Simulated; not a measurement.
# AsH₂Se (quartet): one geometry, many settings at distance As1–Se2 = 9.267 Å, part 2 of 2

Gaussian basis; the settings change from run to run. The steps go on from the part before.

## Step 8: BCCD on ROHF/cc-pVDZ

Input file in.yaml:

```yaml
crystal:
  periodic: [false, false, false]
  atoms:
    - {symbol: As, position_ang: [0.000133, -0.351136, 1.910249]}
    - {symbol: Se, position_ang: [0.000048, -0.242619, -7.356115]}
    - {symbol: H, position_ang: [0.000066, 1.162957, 2.000303]}
    - {symbol: H, position_ang: [-0.000248, -0.569201, 3.445563]}
basis:
  gaussian: {orbitals: cc-pVDZ}
magnetization: {spin_polarized: false, initial_magnetization: 3}
correlation: {method: bccd, electrons: outside_noble_gas}
```

Command:

```sh
$ dft run in.yaml --threads 1 --pin off --events-out ev --progress --plain --max-ram 2393MiB
```

Output:

```text
Functional definition: HF
  name "HF"
  cite "Fock, Z. Phys. 61, 126 (1930) doi:10.1007/BF01340294"
  parent pbe
  exchange = exact_x
  correlation = 0
742 factors; integrals over basis functions are off by at most 1.2e-3 eV
mean field evaluation 1: about -126127.1147 eV, gradient 7.7e0 eV
mean field evaluation 2: about -126127.1149 eV, gradient 7.7e0 eV
mean field evaluation 4: about -126127.4915 eV, gradient 6.1e-1 eV
mean field evaluation 8: about -126127.4930 eV, gradient 7.6e-5 eV
mean field evaluation 16: about -126127.4930 eV, gradient 1.4e-2 eV
mean field evaluation 32: about -126127.4932 eV, gradient 1.6e-5 eV
mean field evaluation 64: about -126127.4887 eV, gradient 1.2e0 eV
mean field evaluation 96: about -126127.4928 eV, gradient 4.4e-3 eV
mean field evaluation 128: about -126127.4932 eV, gradient 1.8e-3 eV
mean field evaluation 160: about -126124.4784 eV, gradient 1.4e-1 eV
mean field evaluation 192: about -126124.4783 eV, gradient 9.1e-4 eV
mean field evaluation 224: about -126124.4789 eV, gradient 9.9e-4 eV
mean field evaluation 256: about -126127.4932 eV, gradient 2.5e-2 eV
mean field evaluation 288: about -126124.4783 eV, gradient 6.1e-4 eV
mean field -126127.49317149 eV, -4635.0998817669 hartree, gradient 1.2e-10 eV, S^2 3.750000; 19 other end points of the search recorded, 0 dependent functions left out
mean field evaluation 320: about -126127.7003 eV, gradient 1.8e-1 eV
mean field evaluation 352: about -126127.6983 eV, gradient 5.0e-1 eV
mean field evaluation 384: about -126127.7004 eV, gradient 7.9e-3 eV
mean field evaluation 416: about -126127.7009 eV, gradient 6.1e-3 eV
mean field evaluation 448: about -126127.7010 eV, gradient 8.7e-4 eV
determinant -126127.49317149 eV, -4635.0998817669 hartree, with singles and doubles -126133.39379305 eV, -4635.3167256094 hartree
determinant -126127.49299996 eV, -4635.0998754633 hartree, with singles and doubles -126133.39364624 eV, -4635.3167202142 hartree
determinant -126127.49259229 eV, -4635.0998604815 hartree, with singles and doubles -126133.39331299 eV, -4635.3167079677 hartree
determinant -126127.49241941 eV, -4635.0998541285 hartree, with singles and doubles -126133.39316586 eV, -4635.3167025608 hartree
determinant -126124.47892198 eV, -4634.9891101404 hartree, with singles and doubles -126130.46313563 eV, -4635.2090259357 hartree
determinant -126124.47880809 eV, -4634.9891059552 hartree, with singles and doubles -126130.46302738 eV, -4635.2090219577 hartree
determinant -126124.47832795 eV, -4634.9890883102 hartree, with singles and doubles -126130.46262903 eV, -4635.2090073185 hartree
determinant -126124.47821306 eV, -4634.9890840881 hartree, with singles and doubles -126130.46251971 eV, -4635.2090033011 hartree
determinant -126124.47792884 eV, -4634.9890736433 hartree, with singles and doubles -126130.46225822 eV, -4635.2089936917 hartree
determinant -126127.49317149 eV, -4635.0998817669 hartree, with singles and doubles -126133.39388386 eV, -4635.3167289468 hartree
determinant -126127.49299996 eV, -4635.0998754633 hartree, with singles and doubles -126133.39373668 eV, -4635.3167235381 hartree
determinant -126127.49259229 eV, -4635.0998604815 hartree, with singles and doubles -126133.39342333 eV, -4635.3167120227 hartree
determinant -126127.49241941 eV, -4635.0998541285 hartree, with singles and doubles -126133.39325636 eV, -4635.3167058866 hartree
28 core orbitals not correlated: weight in the atoms' cores, before any rotation towards them, 1.000 or more for the frozen orbitals, at most 0.000 for the correlated occupied ones
reference -126127.49317149 eV, -4635.0998817669 hartree; 8, 5 occupied and 28, 31 virtual orbitals, 742 factors
second order -4.71320807 eV of doubles, -0.12572813 eV of singles
cycle   1  -5.90266997 eV  change   -2.0e-3 eV  update   2.0e-3
cycle   2  -5.90179477 eV  change    8.8e-4 eV  update   8.4e-4
cycle   3  -5.90137598 eV  change    4.2e-4 eV  update   3.9e-4
cycle   4  -5.90142649 eV  change   -5.1e-5 eV  update   1.4e-4
cycle   5  -5.90143736 eV  change   -1.1e-5 eV  update   4.5e-5
cycle   6  -5.90143539 eV  change    2.0e-6 eV  update   1.4e-5
Total energy: -126133.39460688 eV, -4635.3167555172 hartree
```

It took 44 s on 1 thread of Arm Neoverse V2, shared host.

From the report: correlation -5.9014 eV; largest double amplitude 0.06.

## Step 9: BCCD(T) on UHF/STO-3G

in.yaml: that of step 8 with these lines changed.

```diff
@@ -8,4 +8,5 @@
 basis:
-  gaussian: {orbitals: cc-pVDZ}
-magnetization: {spin_polarized: false, initial_magnetization: 3}
-correlation: {method: bccd, electrons: outside_noble_gas}
+  gaussian: {orbitals: STO-3G, point_charges: [{charge: -0.50, position_ang: [4.728, -0.773, 0.314]}]}
+magnetization: {spin_polarized: true, initial_magnetization: 3}
+correlation: {method: bccd_t, electrons: outside_noble_gas}
+output: {forces: true}
```

Same command.

Output:

```text
Functional definition: HF
  name "HF"
  cite "Fock, Z. Phys. 61, 126 (1930) doi:10.1007/BF01340294"
  parent pbe
  exchange = exact_x
  correlation = 0
370 factors; integrals over basis functions are off by at most 1.9e-5 eV
mean field evaluation 1: about -124735.0949 eV, gradient 3.4e0 eV
mean field evaluation 2: about -124735.0952 eV, gradient 3.4e0 eV
mean field evaluation 4: about -124735.2167 eV, gradient 4.9e-1 eV
mean field evaluation 8: about -124735.2248 eV, gradient 1.8e-3 eV
mean field evaluation 16: about -124735.2247 eV, gradient 1.4e-3 eV
mean field evaluation 32: about -124735.2250 eV, gradient 6.6e-11 eV
mean field evaluation 64: about -124735.2250 eV, gradient 4.7e-4 eV
mean field evaluation 96: about -124735.2164 eV, gradient 5.6e-4 eV
mean field evaluation 128: about -124735.2247 eV, gradient 4.6e-4 eV
mean field evaluation 160: about -124731.7106 eV, gradient 2.3e-1 eV
mean field evaluation 192: about -124731.6991 eV, gradient 3.3e-3 eV
mean field -124735.22503525 eV, -4583.9349714734 hartree, gradient 6.5e-11 eV, S^2 3.758522; 13 other end points of the search recorded, 0 dependent functions left out
determinant -124735.22503525 eV, -4583.9349714734 hartree, with singles and doubles -124736.36242059 eV, -4583.9767696134 hartree
determinant -124735.22502331 eV, -4583.9349710345 hartree, with singles and doubles -124736.36240980 eV, -4583.9767692171 hartree
determinant -124735.22498927 eV, -4583.9349697836 hartree, with singles and doubles -124736.36237756 eV, -4583.9767680321 hartree
determinant -124735.22472354 eV, -4583.9349600181 hartree, with singles and doubles -124736.36212072 eV, -4583.9767585934 hartree
determinant -124735.21644588 eV, -4583.9346558196 hartree, with singles and doubles -124736.35384968 eV, -4583.9764546384 hartree
determinant -124735.22503525 eV, -4583.9349714734 hartree, with singles and doubles -124736.36275049 eV, -4583.9767817372 hartree
determinant -124735.22502331 eV, -4583.9349710345 hartree, with singles and doubles -124736.36273971 eV, -4583.9767813409 hartree
determinant -124735.22498927 eV, -4583.9349697836 hartree, with singles and doubles -124736.36271541 eV, -4583.9767804479 hartree
determinant -124735.22472354 eV, -4583.9349600181 hartree, with singles and doubles -124736.36245055 eV, -4583.9767707146 hartree
determinant -124735.21644588 eV, -4583.9346558196 hartree, with singles and doubles -124736.35417946 eV, -4583.9764667576 hartree
28 core orbitals not correlated: weight in the atoms' cores, before any rotation towards them, 0.993 or more for the frozen orbitals, at most 0.004 for the correlated occupied ones
reference -124735.22503525 eV, -4583.9349714734 hartree; 8, 5 occupied and 2, 5 virtual orbitals, 370 factors
second order -0.72170485 eV of doubles, -0.00000000 eV of singles
cycle   1  -1.13800556 eV  change   -2.9e-4 eV  update   9.0e-4
cycle   2  -1.13771533 eV  change    2.9e-4 eV  update   5.3e-4
cycle   3  -1.13779063 eV  change   -7.5e-5 eV  update   7.9e-5
cycle   4  -1.13784913 eV  change   -5.8e-5 eV  update   2.0e-5
cycle   5  -1.13785652 eV  change   -7.4e-6 eV  update   7.0e-6
cycle   6  -1.13785468 eV  change    1.8e-6 eV  update   2.7e-6
cycle   7  -1.13785648 eV  change   -1.8e-6 eV  update   7.0e-7
cycle   8  -1.13785678 eV  change   -3.1e-7 eV  update   4.1e-7
cycle   9  -1.13785684 eV  change   -6.4e-8 eV  update   3.9e-7
cycle   1  -1.13785683 eV  update   3.9e-7
cycle   2  -1.13785684 eV  change   -1.4e-8 eV  update   3.8e-7
cycle   3  -1.13785685 eV  change   -8.4e-9 eV  update   3.8e-7
cycle   4  -1.13785688 eV  change   -3.2e-8 eV  update   3.8e-7
cycle   5  -1.13785695 eV  change   -6.6e-8 eV  update   3.7e-7
cycle   6  -1.13785691 eV  change    4.3e-8 eV  update   3.3e-7
cycle   7  -1.13785678 eV  change    1.3e-7 eV  update   2.3e-7
cycle   8  -1.13785680 eV  change   -2.4e-8 eV  update   1.5e-7
cycle   9  -1.13785684 eV  change   -3.8e-8 eV  update   1.1e-7
cycle  10  -1.13785685 eV  change   -8.9e-9 eV  update   9.5e-8
cycle  11  -1.13785685 eV  change   -1.7e-9 eV  update   9.4e-8
cycle  12  -1.13785685 eV  change    1.4e-9 eV  update   9.4e-8
cycle  13  -1.13785685 eV  change   7.0e-10 eV  update   9.4e-8
cycle  14  -1.13785685 eV  change    1.1e-9 eV  update   9.4e-8
cycle  15  -1.13785684 eV  change    7.0e-9 eV  update   9.3e-8
cycle  16  -1.13785683 eV  change    7.6e-9 eV  update   9.2e-8
cycle  17  -1.13785687 eV  change   -3.3e-8 eV  update   8.5e-8
cycle  18  -1.13785686 eV  change    3.1e-9 eV  update   7.8e-8
cycle  19  -1.13785685 eV  change    1.4e-8 eV  update   7.5e-8
cycle  20  -1.13785685 eV  change    3.8e-9 eV  update   7.3e-8
cycle  21  -1.13785685 eV  change   -4.3e-9 eV  update   7.2e-8
cycle  22  -1.13785685 eV  change   3.6e-10 eV  update   6.9e-8
cycle  23  -1.13785685 eV  change   -2.3e-9 eV  update   4.9e-8
cycle  24  -1.13785686 eV  change   -8.4e-9 eV  update   1.9e-8
cycle  25  -1.13785686 eV  change    1.2e-9 eV  update   8.2e-9
cycle  26  -1.13785685 eV  change    5.9e-9 eV  update   4.7e-9
cycle  27  -1.13785685 eV  change    2.0e-9 eV  update   2.8e-9
cycle  28  -1.13785685 eV  change  -6.3e-10 eV  update   2.3e-9
cycle  29  -1.13785685 eV  change  -4.2e-10 eV  update   2.1e-9
cycle  30  -1.13785685 eV  change   3.4e-10 eV  update   2.0e-9
cycle  31  -1.13785685 eV  change   2.5e-10 eV  update   1.9e-9
cycle  32  -1.13785685 eV  change  -6.6e-10 eV  update   1.7e-9
cycle  33  -1.13785685 eV  change   4.0e-10 eV  update   1.1e-9
perturbative correction -0.00123169 eV, -0.0000452638 hartree
the calculation of the forces begins
Total energy: -124736.36412380 eV, -4583.9768322053 hartree
Atom 0 at     0.000133    -0.351136     1.910249 Å, force    -0.065180     0.022176     0.735566 eV/Å
Atom 1 at     0.000048    -0.242619    -7.356115 Å, force     0.000508    -0.000081     0.000984 eV/Å
Atom 2 at     0.000066     1.162957     2.000303 Å, force     0.032052    -0.474976     0.269651 eV/Å
Atom 3 at    -0.000248    -0.569201     3.445563 Å, force     0.031611     0.444124    -1.015662 eV/Å
Dipole moment:     0.033089     0.112761     0.128471 e Å
```

It took 7.5 s on 1 thread of Arm Neoverse V2, shared host.

From the report: ⟨S²⟩ of the determinant 3.759 (pure quartet: 3.75); correlation -1.1391 eV; largest double amplitude 0.08.

## Step 10: CCSD on ROHF/def2-mTZVP

Input file in.yaml:

```yaml
crystal:
  periodic: [false, false, false]
  atoms:
    - {symbol: As, position_ang: [0.000133, -0.351136, 1.910249]}
    - {symbol: Se, position_ang: [0.000048, -0.242619, -7.356115]}
    - {symbol: H, position_ang: [0.000066, 1.162957, 2.000303]}
    - {symbol: H, position_ang: [-0.000248, -0.569201, 3.445563]}
basis:
  gaussian: {orbitals: def2-mTZVP}
magnetization: {spin_polarized: false, initial_magnetization: 3}
correlation: {method: ccsd, electrons: outside_noble_gas}
scf: {lower_state_search: off}
```

Same command.

Output:

```text
Functional definition: HF
  name "HF"
  cite "Fock, Z. Phys. 61, 126 (1930) doi:10.1007/BF01340294"
  parent pbe
  exchange = exact_x
  correlation = 0
these checks for a lower state are left out or cut short: stability, starts, cluster_reference, orbital_swaps, neighbouring_geometries, increment
773 factors; integrals over basis functions are off by at most 5.5e-4 eV
mean field evaluation 1: about -126128.3539 eV, gradient 8.1e0 eV
mean field evaluation 2: about -126128.3797 eV, gradient 8.2e0 eV
mean field evaluation 4: about -126128.8320 eV, gradient 1.4e0 eV
mean field evaluation 8: about -126128.8355 eV, gradient 5.0e-4 eV
mean field -126128.83548127 eV, -4635.1492107415 hartree, gradient 2.9e-6 eV, S^2 3.750000; 0 other end points of the search recorded, 0 dependent functions left out
28 core orbitals not correlated: weight in the atoms' cores, before any rotation towards them, 1.000 or more for the frozen orbitals, at most 0.000 for the correlated occupied ones
reference -126128.83548127 eV, -4635.1492107415 hartree; 8, 5 occupied and 42, 45 virtual orbitals, 773 factors
second order -4.63961358 eV of doubles, -0.13003552 eV of singles
cycle   1  -5.52819074 eV  change   -7.6e-1 eV  update   6.4e-2
cycle   2  -5.78254972 eV  change   -2.5e-1 eV  update   2.3e-2
cycle   3  -5.79901672 eV  change   -1.6e-2 eV  update   6.0e-3
cycle   4  -5.79934053 eV  change   -3.2e-4 eV  update   1.8e-3
cycle   5  -5.79912063 eV  change    2.2e-4 eV  update   6.3e-4
cycle   6  -5.79917802 eV  change   -5.7e-5 eV  update   2.2e-4
cycle   7  -5.79925643 eV  change   -7.8e-5 eV  update   7.6e-5
cycle   8  -5.79924632 eV  change    1.0e-5 eV  update   2.5e-5
cycle   9  -5.79924705 eV  change   -7.3e-7 eV  update   8.9e-6
Total energy: -126134.63472832 eV, -4635.3623291397 hartree
Checks for a lower state left out: stability, starts, cluster_reference, orbital_swaps, neighbouring_geometries, increment
```

It took 2 s on 1 thread of Arm Neoverse V2, shared host.

From the report: correlation -5.7992 eV; T1 0.016; largest double amplitude 0.05.

## Step 11: All runs side by side

Where basis and cores are those of an earlier UCCSDT(Q)/cc-pVDZ run (-126133.5242 eV), and the state is the same kind, the miss against it is given.

| level | correlated | functions | energy (eV) | from UCCSDT(Q) (meV) | time |
| --- | --- | --- | --- | --- | --- |
| CASSCF(3,4)/cc-pVDZ |  | 64 | -126127.4920 |  | 21 s |
| CCSD on ROHF/def2-mTZVP | outside noble gas | 78 | -126134.6349 |  | 18 s |
| CISD/def2-mTZVP | outside noble gas | 78 | -126134.1817 |  | 66 s |
| MRCISD+Q(relaxed)(9,8)/STO-3G | outside noble gas | 38 | -124736.3720 |  | 7.5 s |
| MP2 on UHF/STO-3G (beside a point charge) | all | 38 | -124735.9797 |  | 2.8 s |
| CCSD on ROHF/cc-pVDZ (beside a point charge) | outside noble gas | 64 | -126133.4207 |  | 39 s |
| BCCD on ROHF/cc-pVDZ | outside noble gas | 64 | -126133.3946 | 129.6 | 44 s |
| BCCD(T) on UHF/STO-3G (beside a point charge) | outside noble gas | 38 | -124736.3641 |  | 7.5 s |
| CCSD on ROHF/def2-mTZVP | outside noble gas | 78 | -126134.6347 |  | 2 s |

## Step 12: What came out

The summary covers parts 1 to 2.

| quantity | value |
| --- | --- |
| runs | 9 |
| quickest | CCSD on ROHF/def2-mTZVP, 2 s |
| slowest | CISD/def2-mTZVP, 66 s |

**Reading.** Total energies in different bases, with other cores or another treatment of relativity can't be set against each other. CISD/def2-mTZVP took 32 times as long as CCSD on ROHF/def2-mTZVP; the jobs differ in more than the method.
